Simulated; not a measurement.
**LaSnRh: elastic constants**

Aim: for LaSnRh, find the equilibrium cell, relax to small forces and stress and compute the elastic constants.

Program: an electronic-structure code. Level of theory: DFT PBE, scalar-relativistic, plane waves, PAW. These are calculated values, not measurements.

### Step 1. Starting point

The structure is hexagonal, space group P-62m (No. 189). The conventional cell has a = 7.510 Å, b = 7.510 Å, c = 4.247 Å, α = 90.00°, β = 90.00°, γ = 120.00°. La (site symmetry m2m) is surrounded by 5 Rh at 3.10 to 3.13 Å and 6 Sn at 3.31 to 3.45 Å. Around Sn (site symmetry m2m) lie 4 Rh at 2.81 to 2.89 Å and 2 Sn at 3.19 Å. Rh (site symmetry -6) is surrounded by 3 Sn at 2.89 Å and 6 La at 3.10 Å. Rh (site symmetry -62m) is surrounded by 6 Sn at 2.81 Å and 3 La at 3.13 Å.

Coordinates:

```xyz
9
Lattice="7.5096 0.0000 0.0000 -3.7548 6.5035 0.0000 0.0000 0.0000 4.2470" Properties=species:S:1:pos:R:3 pbc="T T T"
La   -2.1922    3.7969    0.0000
La    1.5627    2.7066    0.0000
La    4.3843    0.0000    0.0000
Sn    2.8339    4.9084    2.1235
Sn   -0.9209    1.5951    2.1235
Sn    1.8419    0.0000    2.1235
Rh    0.0000    4.3357    2.1235
Rh    3.7548    2.1678    2.1235
Rh    0.0000    0.0000    0.0000
```

The structure comes from the Materials Project (structure only).

(A quick probe on a coarse mesh, which set the mesh and smearing, is not shown.)

### Step 3. Relaxing cell and atoms

File input.yaml:

```yaml
crystal:
  lattice:
    - [7.5096262417, 0.0, 0.0]
    - [-3.7548131208, 6.5035270982, 0.0]
    - [0.0, 0.0, 4.24697572]
  atoms:
    - { symbol: La, position: [0.0, 0.58382596, 0.0] }
    - { symbol: La, position: [0.41617404, 0.41617404, 0.0] }
    - { symbol: La, position: [0.58382596, 0.0, 0.0] }
    - { symbol: Sn, position: [0.75473114, 0.75473114, 0.5] }
    - { symbol: Sn, position: [0.0, 0.24526886, 0.5] }
    - { symbol: Sn, position: [0.24526886, 0.0, 0.5] }
    - { symbol: Rh, position: [0.33333333, 0.66666667, 0.5] }
    - { symbol: Rh, position: [0.66666667, 0.33333333, 0.5] }
    - { symbol: Rh, position: [0.0, 0.0, 0.0] }
basis:
  ecutwfc: 420
kpoints:
  mp_grid: { grid: [6, 6, 8] }
hamiltonian:
  xc: pbe
scf:
  occupations: { method: gaussian, width: 0.1 }
output:
  forces: true
  stress: true
  eigenvalues: true
relax:
  adjacent_minimum: "off"
  f_tol: 0.005
  max_steps: 80
  cell: { stress_tol: 0.05 }
```

On the command line:

```
$ dft run input.yaml --threads 4 --pin off --max-ram 10240MiB --backend cpu --events-out ev --progress --plain --runs-dir out
```

The session goes on with these runs: a stricter relaxation, with the smearing for a metal; strained cells: the elastic tensor.

**Question.** What will these runs give? Wanted: relaxed cell; volume; C11, C12, C44; C33, C13, C66; B, G, E; Poisson ratio; Debye temperature.

The runs gave:

```
                    quantity                                                                       value
                relaxed cell  a = 7.564 Å, b = 7.564 Å, c = 4.244 Å, α = 90.00°, β = 90.00°, γ = 120.00°
        space group (0.01 Å)                                                             P-62m (No. 189)
                      volume                                                               23.36 Å³/atom
 C11, C12, C44 (relaxed-ion)                                                             128, 66, 44 GPa
 C33, C13, C66 (relaxed-ion)                                                             139, 76, 31 GPa
B, G, E (Hill) (relaxed-ion)                                                              92, 35, 93 GPa
 Poisson ratio (relaxed-ion)                                                                        0.33
           Debye temperature                                                                       237 K
```

The cell grew by 1.4 % in volume on relaxing. The tensor is positive definite (least eigenvalue 31 GPa), so the crystal resists every homogeneous strain. By Pugh's rule of thumb B/G = 2.63 (over 1.75) points to a ductile solid; Young's modulus ranges from about 79 to 105 GPa with direction. Measured Debye temperature of LaSnRh: 241 K (“Nodeless superconductivity in noncentrosymmetric LaRhSn”, 2023, arxiv:2301.01467). This calculation gives 237 K (-1.8 %). Spin-orbit coupling is left out for La.

**Sources of the measured values.**

From “Nodeless superconductivity in noncentrosymmetric LaRhSn”, 2023, arxiv:2301.01467, for a bulk crystal of LaSnRh: debye temperature 241 ± 1 K.

Wall times with 9 atoms in the input: PBE single point, 7.7 s; PBE cell relaxation (2 runs), 2.3 to 3.3 min each; PBE elastic-constant run, 33 min. They ran on 4 threads of Intel Xeon at 2.5 GHz (Skylake/Cascade Lake). The times give a sense of scale, and aren't a controlled comparison. The hosts were shared, and the program was a development build.
